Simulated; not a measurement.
# Ge: an axial (c/a) deformation path, part 2 of 2

Aim: for Ge, follow an axial (c/a) deformation at fixed volume.

DFT PBE, scalar-relativistic, plane waves, PAW. The steps go on from the part before.

## 10. At ρ = 1.100

input.yaml

```yaml
crystal:
  lattice:
    - [1.3534591814, -2.5191960603, 0.0]
    - [1.3534591814, 2.5191960603, 0.0]
    - [0.0, 0.0, 2.8752409889]
  atoms:
    - { symbol: Ge, position: [0.5, 0.5, 0.0] }
basis:
  ecutwfc: 420
kpoints:
  mp_grid: { grid: [22, 22, 20] }
hamiltonian:
  xc: pbe
scf:
  occupations: { method: gaussian, width: 0.15 }
output:
  forces: true
  stress: true
  eigenvalues: true
```

On the command line:

```sh
> dft run input.yaml --threads 1 --pin off --max-ram 2560MiB --backend cpu --events-out ev --progress --plain --runs-dir out
```

The program printed, shortened:

```text
Warning: RAYON_NUM_THREADS=1 ignored (pool sized by the plan → 1); use --threads N
[...]
Pseudopotentials: kind: paw
Pseudopotential: Ge, paw, valence charge 14, recommended cutoff 420 eV (normal), Ge.paw
Functional definition: PBE
[...]
Crystal: 1 atoms, lattice volume = 19.607 Å³
Basis set: ecut = 420 eV, 385 PW (Γ), exchange–correlation on 40×40×40 points (8 copies of the dense FFT grid, shifted against one another)
Bands: 11, of which v1, the nominal top of the filled ones, is band 7 counted from 1 (6 counted from 0)
Symmetry: 8 space group operations
Space group: Cmmm (ITA 65), of the structure as read, at distance tolerance 2.7e-5 Å
k-points: 1463 of 9680
[...]
SCF iter   1: F=—  HF=-4294.681454 eV  |F-HF|=—  |Δ(HF+E_count)|=         —  Δρ=1.02e-3  dr2=1.63e-4  ethr=1.77e-3  ⟨swp⟩=5.0  Hψ=88447  notcnv=0
[...]
SCF iter   6: F=-4294.681322 eV  HF=-4294.681322 eV  |F-HF|=2.85e-9  |Δ(HF+E_count)|=   2.13e-8  Δρ=3.27e-6  dr2=1.43e-9  ethr=1.19e-10  ⟨swp⟩=2.3  Hψ=52659  notcnv=0
the search or the solves at the SCF's close seem to have found levels that the self-consistency loop had missed (the run counts 2). By its estimate they hold under 1e-12 electrons; where the run keeps them, the occupations were computed again with them
[...]
SCF converged after 6 iterations
Free energy (F): -4294.681322 eV
[...]
E sigma→0 (E₀):  -4294.678653 eV
Entropy (-TS):   -0.005338 eV (-5.338 meV/atom)
Fermi energy:    10.386561 eV
[...]
--- Forces (eV/Å), atoms counted from 1 ---
  atom   1  Ge     0.00000000     0.00000000    -0.00000000
[...]
--- Stress (GPa, compression-positive) ---
        6.821876      -0.000000       0.000000
       -0.000000       3.191634      -0.000000
        0.000000      -0.000000      -7.760964
  P = ⅓ Tr σ = 0.7508 GPa (7.508 kbar)
--- Band table (eV; the first three rows and the last of 1463) ---
  k-point 0: bands = ["-14.3582", "-14.3311", "-14.2713", "-14.1761", "-14.1565", "-2.5678", "14.7583", "18.7024", "18.8864", "20.5828", "23.8488"]
[...]
```

Wall time 41 s (1 thread of Intel Xeon at 2.70GHz, shared host); peak memory 0.61 GiB.

## 11. Changing settings: mp_grid.grid [28, 28, 25], scf.algorithm density_mixing, accuracy high, ecutwfc left out

input.yaml

```yaml
crystal:
  lattice:
    - [1.3534591814, -2.5191960603, 0.0]
    - [1.3534591814, 2.5191960603, 0.0]
    - [0.0, 0.0, 2.8752409889]
  atoms:
    - { symbol: Ge, position: [0.5, 0.5, 0.0] }
kpoints:
  mp_grid: { grid: [28, 28, 25] }
hamiltonian:
  xc: pbe
scf:
  occupations: { method: gaussian, width: 0.15 }
  algorithm: density_mixing
output:
  forces: true
  eigenvalues: true
  stress: true
accuracy: high
```

On the command line:

```sh
> dft run input.yaml --threads 1 --pin off --max-ram 2560MiB --backend cpu --events-out ev --progress --plain --runs-dir out
```

The program printed, shortened:

```text
Warning: RAYON_NUM_THREADS=1 ignored (pool sized by the plan → 1); use --threads N
[...]
[... 3 set-up lines as earlier in the session ...]
[...]
Crystal: 1 atoms, lattice volume = 19.607 Å³
Basis set: ecut = 420 eV, 385 PW (Γ), exchange–correlation on 48×48×48 points (8 copies of the dense FFT grid, shifted against one another)
Bands: 11, of which v1, the nominal top of the filled ones, is band 7 counted from 1 (6 counted from 0)
[... 2 set-up lines as earlier in the session ...]
k-points: 2743 of 19600
[...]
SCF iter   1: F=—  HF=-4294.682511 eV  |F-HF|=—  |Δ(HF+E_count)|=         —  Δρ=1.01e-3  dr2=1.76e-4  ethr=1.77e-3  ⟨swp⟩=5.0  Hψ=165743  notcnv=0
[...]
SCF iter   8: F=-4294.682368 eV  HF=-4294.682368 eV  |F-HF|=2.00e-11  |Δ(HF+E_count)|=  2.05e-10  Δρ=2.94e-7  dr2=1.19e-11  ethr=1.00e-12  ⟨swp⟩=3.9  Hψ=130790  notcnv=0
the search or the solves at the SCF's close seem to have found levels that the self-consistency loop had missed (the run counts 1). By its estimate they hold under 1e-12 electrons; where the run keeps them, the occupations were computed again with them
[...]
SCF converged after 8 iterations
Free energy (F): -4294.682368 eV
[...]
E sigma→0 (E₀):  -4294.679734 eV
Entropy (-TS):   -0.005268 eV (-5.268 meV/atom)
Fermi energy:    10.376276 eV
[...]
--- Forces (eV/Å), atoms counted from 1 ---
  atom   1  Ge    -0.00000000     0.00000000    -0.00000000
[...]
--- Stress (GPa, compression-positive) ---
        6.668565      -0.000000       0.000000
       -0.000000       3.296159      -0.000000
        0.000000      -0.000000      -7.945932
  P = ⅓ Tr σ = 0.6729 GPa (6.729 kbar)
--- Band table (eV; the first three rows and the last of 2743) ---
  k-point 0: bands = ["-14.3599", "-14.3334", "-14.2734", "-14.1784", "-14.1583", "-2.5683", "14.7579", "18.7021", "18.8853", "20.5826", "23.8484"]
[...]
```

Run time: 61 s. Hardware: 1 thread of Intel Xeon at 2.70GHz, shared host; peak memory 0.89 GiB.

```tsv
run	ending	energy change	pressure (GPa)	gap (eV)	force (eV/Å)	cycles	time
step 10	converged	0	0.8	0.00	0.00	6	41 s
variant	converged	-1.0 meV/atom	0.7	0.00	0.00	8	61 s
```

Changing the k-point mesh, solver and accuracy level moves the energy by -1.0 meV/atom. Cost: 8 SCF cycles against 6, 61 s against 41 s.

## 12. Point ρ = 0.960

Changes to input.yaml since step 10:

```diff
@@ -2,5 +2,5 @@
   lattice:
-    - [1.3534591814, -2.5191960603, 0.0]
-    - [1.3534591814, 2.5191960603, 0.0]
-    - [0.0, 0.0, 2.8752409889]
+    - [1.416290406, -2.6361439341, 0.0]
+    - [1.416290406, 2.6361439341, 0.0]
+    - [0.0, 0.0, 2.6257897556]
   atoms:
```

On the command line:

```sh
> dft run input.yaml --threads 1 --pin off --max-ram 2560MiB --backend cpu --events-out ev --progress --plain --runs-dir out
```

The program printed, shortened:

```text
[...]
SCF converged after 6 iterations
Free energy (F): -4294.725924 eV
[...]
E sigma→0 (E₀):  -4294.723430 eV
Entropy (-TS):   -0.004989 eV (-4.989 meV/atom)
Fermi energy:    10.376206 eV
[...]
--- Forces (eV/Å), atoms counted from 1 ---
  atom   1  Ge    -0.00000000     0.00000000     0.00000000
[...]
--- Stress (GPa, compression-positive) ---
       -1.593019       0.000000       0.000000
        0.000000      -3.527433       0.000000
        0.000000       0.000000       3.696814
  P = ⅓ Tr σ = -0.4745 GPa (-4.745 kbar)
--- Band table (eV; the first three rows and the last of 1463) ---
  k-point 0: bands = ["-14.3978", "-14.3079", "-14.2625", "-14.1549", "-14.1383", "-2.4970", "16.9170", "18.1017", "18.3453", "20.8884", "22.5732"]
[...]
```

Run time: 28 s. Hardware: 1 thread of Intel Xeon at 2.70GHz, shared host; peak memory 0.61 GiB.

## 13. A run with other settings

Changes to input.yaml since step 12:

```diff
@@ -10,3 +10,3 @@
 kpoints:
-  mp_grid: { grid: [22, 22, 20] }
+  mp_grid: { grid: [22, 21, 21] }
 hamiltonian:
@@ -15,5 +15,6 @@
   occupations: { method: gaussian, width: 0.15 }
+  max_iter: 50
 output:
   forces: true
+  eigenvalues: true
   stress: true
-  eigenvalues: true
```

On the command line:

```sh
> dft run input.yaml --threads 1 --pin off --max-ram 2560MiB --backend cpu --events-out ev --progress --plain --runs-dir out
```

The program printed, shortened:

```text
Warning: crystal.symmetry: narrowed to the stabiliser of the k-point mesh — unitary ops 8 → 4; excluded 4 operations that carry a point of the 22×21×21 mesh (shift [0, 0, 0]) off the mesh (the run samples exactly the mesh kpoints.mp_grid names, as under crystal.symmetry.detect: false, and [...]
Warning: RAYON_NUM_THREADS=1 ignored (pool sized by the plan → 1); use --threads N
[...]
[... 3 set-up lines as earlier in the session ...]
[...]
Crystal: 1 atoms, lattice volume = 19.607 Å³
Basis set: ecut = 420 eV, 389 PW (Γ), exchange–correlation on 48×48×36 points (8 copies of the dense FFT grid, shifted against one another)
Bands: 11, of which v1, the nominal top of the filled ones, is band 7 counted from 1 (6 counted from 0)
Symmetry: 4 space group operations
k-points: 2552 of 9702
[...]
SCF iter   1: F=—  HF=-4294.726986 eV  |F-HF|=—  |Δ(HF+E_count)|=         —  Δρ=8.28e-4  dr2=8.37e-5  ethr=1.77e-3  ⟨swp⟩=5.0  Hψ=158412  notcnv=0
[...]
SCF iter   6: F=-4294.726884 eV  HF=-4294.726884 eV  |F-HF|=1.16e-8  |Δ(HF+E_count)|=   7.26e-8  Δρ=5.77e-6  dr2=4.40e-9  ethr=6.41e-10  ⟨swp⟩=5.1  Hψ=122281  notcnv=0
[...]
SCF converged after 6 iterations
Free energy (F): -4294.726884 eV
[...]
E sigma→0 (E₀):  -4294.724627 eV
Entropy (-TS):   -0.004515 eV (-4.515 meV/atom)
Fermi energy:    10.384280 eV
[...]
--- Forces (eV/Å), atoms counted from 1 ---
  atom   1  Ge     0.00000000     0.00000000     0.00000000
[...]
--- Stress (GPa, compression-positive) ---
       -1.681204      -0.054165       0.000000
       -0.054165      -3.554909       0.000000
        0.000000       0.000000       3.777830
  P = ⅓ Tr σ = -0.4861 GPa (-4.861 kbar)
--- Band table (eV; the first three rows and the last of 2552) ---
  k-point 0: bands = ["-14.3986", "-14.3081", "-14.2627", "-14.1557", "-14.1387", "-2.4972", "16.9165", "18.1013", "18.3455", "20.8879", "22.5738"]
[...]
```

Wall time 30 s (1 thread of Intel Xeon at 2.70GHz, shared host); peak memory 0.84 GiB.

## 14. Can this result be trusted?

This run ends as converged, with warnings (symmetry narrowed by mesh). Its log warns: «crystal.symmetry: narrowed to the stabiliser of the k-point mesh — unitary ops 8 → 4; excluded 4 operations that carry a point of the 22×21×21 mesh (shift [0, 0 ...»

The suspect setting: kpoints.mp_grid.grid is [22, 21, 21]. Unequal divisions along equivalent axes break the crystal's symmetry in the sampling.

The way back: set kpoints.mp_grid.grid to [22, 22, 20].

```tsv
run	ending	energy change	pressure (GPa)	gap (eV)	force (eV/Å)	cycles	time
step 12	converged	0	-0.5	0.00	0.00	6	28 s
altered	converged	-1.0 meV/atom	-0.5	0.00	0.00	6	30 s
```

Changing the k-point mesh moves the energy by -1.0 meV/atom. The energy is not variational in the mesh, so the sign tells nothing.

## 15. At ρ = 1.050

Changes to input.yaml since step 12:

```diff
@@ -2,5 +2,5 @@
   lattice:
-    - [1.416290406, -2.6361439341, 0.0]
-    - [1.416290406, 2.6361439341, 0.0]
-    - [0.0, 0.0, 2.6257897556]
+    - [1.3746103974, -2.5585648577, 0.0]
+    - [1.3746103974, 2.5585648577, 0.0]
+    - [0.0, 0.0, 2.7874387103]
   atoms:
```

On the command line:

```sh
> dft run input.yaml --threads 1 --pin off --max-ram 2560MiB --backend cpu --events-out ev --progress --plain --runs-dir out
```

The program printed, shortened:

```text
[...]
SCF converged after 6 iterations
Free energy (F): -4294.720739 eV
[...]
E sigma→0 (E₀):  -4294.718142 eV
Entropy (-TS):   -0.005194 eV (-5.194 meV/atom)
Fermi energy:    10.375918 eV
[...]
--- Forces (eV/Å), atoms counted from 1 ---
  atom   1  Ge     0.00000000     0.00000000     0.00000000
[...]
--- Stress (GPa, compression-positive) ---
        3.805035       0.000000       0.000000
        0.000000       0.652731       0.000000
        0.000000       0.000000      -5.239623
  P = ⅓ Tr σ = -0.2606 GPa (-2.606 kbar)
--- Band table (eV; the first three rows and the last of 1463) ---
  k-point 0: bands = ["-14.3519", "-14.3156", "-14.2596", "-14.1624", "-14.1436", "-2.5171", "15.8296", "18.2118", "19.6107", "19.8129", "23.3038"]
[...]
```

Wall time 21 s (1 thread of Intel Xeon at 2.70GHz, shared host); peak memory 0.61 GiB.

## 16. At ρ = 0.800

Changes to input.yaml since step 15:

```diff
@@ -2,5 +2,5 @@
   lattice:
-    - [1.3746103974, -2.5585648577, 0.0]
-    - [1.3746103974, 2.5585648577, 0.0]
-    - [0.0, 0.0, 2.7874387103]
+    - [1.5050331364, -2.8013209412, 0.0]
+    - [1.5050331364, 2.8013209412, 0.0]
+    - [0.0, 0.0, 2.3252649872]
   atoms:
```

On the command line:

```sh
> dft run input.yaml --threads 1 --pin off --max-ram 2560MiB --backend cpu --events-out ev --progress --plain --runs-dir out
```

The program printed, shortened:

```text
Warning: RAYON_NUM_THREADS=1 ignored (pool sized by the plan → 1); use --threads N
[...]
[... 3 set-up lines as earlier in the session ...]
[...]
Crystal: 1 atoms, lattice volume = 19.607 Å³
Basis set: ecut = 420 eV, 391 PW (Γ), exchange–correlation on 48×48×32 points (8 copies of the dense FFT grid, shifted against one another)
Bands: 11, of which v1, the nominal top of the filled ones, is band 7 counted from 1 (6 counted from 0)
[... 2 set-up lines as earlier in the session ...]
k-points: 1463 of 9680
[...]
SCF iter   1: F=—  HF=-4294.358358 eV  |F-HF|=—  |Δ(HF+E_count)|=         —  Δρ=1.47e-3  dr2=2.33e-4  ethr=1.77e-3  ⟨swp⟩=5.0  Hψ=95436  notcnv=0
[...]
SCF iter   6: F=-4294.358240 eV  HF=-4294.358240 eV  |F-HF|=5.74e-10  |Δ(HF+E_count)|=   7.24e-7  Δρ=2.23e-6  dr2=5.23e-10  ethr=7.14e-10  ⟨swp⟩=3.2  Hψ=62381  notcnv=0
[...]
SCF converged after 6 iterations
Free energy (F): -4294.358240 eV
[...]
E sigma→0 (E₀):  -4294.355952 eV
Entropy (-TS):   -0.004576 eV (-4.576 meV/atom)
Fermi energy:    10.371897 eV
[...]
--- Forces (eV/Å), atoms counted from 1 ---
  atom   1  Ge     0.00000000     0.00000000    -0.00000000
[...]
--- Stress (GPa, compression-positive) ---
       -7.659901      -0.000000       0.000000
       -0.000000      -8.671256      -0.000000
        0.000000      -0.000000      39.328218
  P = ⅓ Tr σ = 7.6657 GPa (76.657 kbar)
--- Band table (eV; the first three rows and the last of 1463) ---
  k-point 0: bands = ["-14.7869", "-14.4343", "-14.4064", "-14.2338", "-14.2219", "-2.7457", "14.3002", "15.4161", "19.1578", "21.1459", "22.6077"]
[...]
```

Wall time 29 s (1 thread of Intel Xeon at 2.70GHz, shared host); peak memory 0.6 GiB.

## 17. At ρ = 1.300

Changes to input.yaml since step 16:

```diff
@@ -2,5 +2,5 @@
   lattice:
-    - [1.5050331364, -2.8013209412, 0.0]
-    - [1.5050331364, 2.8013209412, 0.0]
-    - [0.0, 0.0, 2.3252649872]
+    - [1.2801521997, -2.3827496407, 0.0]
+    - [1.2801521997, 2.3827496407, 0.0]
+    - [0.0, 0.0, 3.2139666242]
   atoms:
```

On the command line:

```sh
> dft run input.yaml --threads 1 --pin off --max-ram 2560MiB --backend cpu --events-out ev --progress --plain --runs-dir out
```

The program printed, shortened:

```text
[...]
SCF converged after 6 iterations
Free energy (F): -4294.399851 eV
[...]
E sigma→0 (E₀):  -4294.397189 eV
Entropy (-TS):   -0.005324 eV (-5.324 meV/atom)
Fermi energy:    10.440733 eV
[...]
--- Forces (eV/Å), atoms counted from 1 ---
  atom   1  Ge    -0.00000000     0.00000000    -0.00000000
[...]
--- Stress (GPa, compression-positive) ---
       19.989214      -0.000000       0.000000
       -0.000000      15.432934      -0.000000
        0.000000      -0.000000      -9.828293
  P = ⅓ Tr σ = 8.5313 GPa (85.313 kbar)
--- Band table (eV; the first three rows and the last of 1463) ---
  k-point 0: bands = ["-14.4873", "-14.4425", "-14.3622", "-14.2610", "-14.2365", "-2.9787", "11.4418", "15.7479", "21.3405", "23.4251", "25.9138"]
[...]
```

Wall time 28 s (1 thread of Intel Xeon at 2.70GHz, shared host); peak memory 0.61 GiB.

## 18. Variant: ecutwfc 250 eV, mp_grid.grid [33, 33, 30], eigensolver.kind davidson

Changes to input.yaml since step 17:

```diff
@@ -8,5 +8,5 @@
 basis:
-  ecutwfc: 420
+  ecutwfc: "250 eV"
 kpoints:
-  mp_grid: { grid: [22, 22, 20] }
+  mp_grid: { grid: [33, 33, 30] }
 hamiltonian:
@@ -15,5 +15,6 @@
   occupations: { method: gaussian, width: 0.15 }
+  eigensolver: { kind: davidson }
 output:
   forces: true
+  eigenvalues: true
   stress: true
-  eigenvalues: true
```

On the command line:

```sh
> dft run input.yaml --threads 1 --pin off --max-ram 2560MiB --backend cpu --events-out ev --progress --plain --runs-dir out
```

The program printed, shortened:

```text
Warning: basis.ecutwfc = 250 eV is below the records' recommended 420 eV, and the density's cutoff is lower with it unless basis.ecutrho_ratio is high enough to keep the records' density cutoff: compare with a run at a higher cutoff
Warning: RAYON_NUM_THREADS=1 ignored (pool sized by the plan → 1); use --threads N
[...]
[... 3 set-up lines as earlier in the session ...]
[...]
Crystal: 1 atoms, lattice volume = 19.607 Å³
Basis set: ecut = 250 eV, 181 PW (Γ), exchange–correlation on 30×30×36 points (8 copies of the dense FFT grid, shifted against one another)
Bands: 11, of which v1, the nominal top of the filled ones, is band 7 counted from 1 (6 counted from 0)
[... 2 set-up lines as earlier in the session ...]
k-points: 4624 of 32670
[...]
SCF iter   1: F=—  HF=-4293.279978 eV  |F-HF|=—  |Δ(HF+E_count)|=         —  Δρ=7.88e-3  dr2=5.06e-3  ethr=1.77e-3  ⟨swp⟩=6.9  Hψ=203690  notcnv=4
[...]
SCF iter   6: F=-4293.155464 eV  HF=-4293.155464 eV  |F-HF|=8.75e-10  |Δ(HF+E_count)|=   3.71e-8  Δρ=3.37e-6  dr2=8.60e-10  ethr=2.12e-9  ⟨swp⟩=3.0  Hψ=93220  notcnv=0
the search or the solves at the SCF's close seem to have found levels that the self-consistency loop had missed (the run counts 8). By its estimate they hold under 1e-12 electrons; where the run keeps them, the occupations were computed again with them
[...]
SCF converged after 6 iterations
Free energy (F): -4293.155464 eV
[...]
E sigma→0 (E₀):  -4293.152606 eV
Entropy (-TS):   -0.005716 eV (-5.716 meV/atom)
Fermi energy:    10.406160 eV
[...]
--- Forces (eV/Å), atoms counted from 1 ---
  atom   1  Ge     0.00000000     0.00000000    -0.00000000
[...]
--- Stress (GPa, compression-positive) ---
       17.997367      -0.000000       0.000000
       -0.000000      14.835919      -0.000000
        0.000000      -0.000000      -9.987538
  P = ⅓ Tr σ = 7.6152 GPa (76.152 kbar)
--- Band table (eV; the first three rows and the last of 4624) ---
  k-point 0: bands = ["-15.5448", "-15.4744", "-15.4307", "-15.3685", "-15.3262", "-3.0259", "11.4051", "15.7381", "21.2631", "23.3410", "26.0161"]
[...]
```

It took 50 s on 1 thread of Intel Xeon at 2.70GHz, shared host; peak memory 0.73 GiB.

```tsv
run	ending	energy change	pressure (GPa)	gap (eV)	force (eV/Å)	cycles	time
step 17	converged	0	8.5	0.00	0.00	6	28 s
variant	converged	+1.24 eV/atom	7.6	0.00	0.00	6	50 s
```

Changing the cutoff, k-point mesh and solver moves the energy by +1.24 eV/atom, and the pressure goes from 8.5 to 7.6 GPa. More than one kind of setting changed, and this run alone doesn't tell their shares apart. The log warns that the cutoff is under what these potentials recommend, so the shift holds truncation error. Cost: 50 s against 28 s. The variant is not converged in its settings.

## 19. Results of the scan

Collected from the runs (energy zero: the undisturbed cell):

```tsv
ρ	ΔE (meV/atom)	pressure (GPa)	space group
0.800	378.0	7.7	Cmmm
0.850	190.6	3.3	Cmmm
0.920	46.7	0.3	Cmmm
0.960	10.3	-0.5	Cmmm
1.000	0.0	-0.7	Cmmm
1.050	15.5	-0.3	Cmmm
1.100	54.9	0.8	Cmmm
1.200	177.3	4.0	Cmmm
1.300	336.4	8.5	Cmmm
```

## 20. Results

What follows sums up all 2 parts.

| quantity | value |
| --- | --- |
| highest point | 378.0 meV/atom at ρ = 0.800 |
| step 4, run with ecutwfc left out (against step 3) | 0.0 meV/atom |
| step 7, run with basis.precision f64, eigensolver.kind davidson, chi_scale 0.0, mixing.algorithm broyden, mixing.beta 0.9 (against step 6) | 0.0 meV/atom |
| step 11, run with mp_grid.grid [28, 28, 25], scf.algorithm density_mixing, accuracy high, ecutwfc left out (against step 10) | -1.0 meV/atom |
| step 13, run with mp_grid.grid [22, 21, 21] (against step 12) | converged, 6 SCF cycles |
| step 18, run with ecutwfc 250 eV, mp_grid.grid [33, 33, 30], eigensolver.kind davidson (against step 17) | +1.24 eV/atom; the pressure goes from 8.5 to 7.6 GPa |

No sampled point lies below the undisturbed cell. No sampled point inside the path is a dip, apart from those named.
